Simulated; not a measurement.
# Ga2P: one candidate of a structure search

The task: take a trial cell of Ga2P to zero force and stress.

Method: DFT PBE, scalar-relativistic, plane waves, PAW.

### 1 Starting point

Symmetry: P6_3/mmc, No. 194, hexagonal system. Conventional cell: a = 2.948 Å, b = 2.948 Å, c = 20.238 Å, α = 90.00°, β = 90.00°, γ = 120.00°. Ga (site symmetry 3m) is surrounded by 3 P at 2.13 Å. P (site symmetry -3m) has 6 Ga at 2.13 Å as nearest neighbours.

As a file:

```xyz
6
Lattice="2.9483 0.0000 0.0000 -1.4742 2.5533 0.0000 0.0000 0.0000 20.2379" Properties=species:S:1:pos:R:3 pbc="T T T"
Ga    0.0000    1.7022   18.9496
Ga    0.0000    1.7022   11.4072
Ga    1.4742    0.8511    1.2883
Ga    1.4742    0.8511    8.8307
P     0.0000    0.0000    0.0000
P     0.0000    0.0000   10.1189
```

Recipe of the guess: species swapped into a database cell of VS2 (P6_3/mmc, No. 194), with P on the V sites and Ga on the S sites. Its size is a rough estimate.

### 2 Probe: one point on a coarse mesh

Contents of input.yaml:

```yaml
crystal:
  lattice:
    - [2.94834652, 0.0, 0.0]
    - [-1.47417326, 2.55334298, 0.0]
    - [0.0, 0.0, 20.23786383]
  atoms:
    - { symbol: Ga, position: [0.33333333, 0.66666667, 0.93634301] }
    - { symbol: Ga, position: [0.33333333, 0.66666667, 0.56365699] }
    - { symbol: Ga, position: [0.66666667, 0.33333333, 0.06365699] }
    - { symbol: Ga, position: [0.66666667, 0.33333333, 0.43634301] }
    - { symbol: P, position: [0.0, 0.0, 0.0] }
    - { symbol: P, position: [0.0, 0.0, 0.5] }
basis:
  ecutwfc: 420
kpoints:
  mp_grid: { grid: [6, 6, 1] }
hamiltonian:
  xc: pbe
scf:
  occupations: { method: gaussian, width: 0.1 }
  lower_state_search: "off"
output:
  forces: true
  stress: true
  eigenvalues: true
```

Started as:

```
> dft run input.yaml --threads 1 --pin off --max-ram 2560MiB --backend cpu --events-out ev --progress --plain --runs-dir out
```

What it wrote (excerpt; [...] marks lines left out):

```text
[...]
SCF converged after 9 iterations
Free energy (F): -16633.007848 eV
[...]
E sigma→0 (E₀):  -16632.978583 eV
Entropy (-TS):   -0.058529 eV (-9.755 meV/atom)
Fermi energy:    4.986408 eV
[...]
--- Forces (eV/Å), atoms counted from 1 ---
  atom   1  Ga    -0.00000000     0.00000000    -7.14399997
  atom   2  Ga     0.00000000     0.00000000     7.14399997
  atom   3  Ga    -0.00000000    -0.00000000     7.14399997
  atom   4  Ga    -0.00000000    -0.00000000    -7.14399997
  atom   5  P     -0.00000000    -0.00000000     0.00000000
  atom   6  P     -0.00000000     0.00000000     0.00000000
[...]
--- Stress (GPa, compression-positive) ---
       41.270933      -0.000000      -0.000000
       -0.000000      41.270933       0.000000
       -0.000000       0.000000      38.675323
  P = ⅓ Tr σ = 40.4057 GPa (404.057 kbar)
--- Band table (eV; the first three rows and the last of 7) ---
[...]
```

Run time: 3.4 s. Hardware: 1 thread of Arm Neoverse V2, shared host; peak memory 0.38 GiB.

The probe gives pressure 40.4 GPa, largest force 7.14 eV/Å, gap on this mesh none (metal). A cheap, loose relaxation comes first.

[end of part 1 of 4]
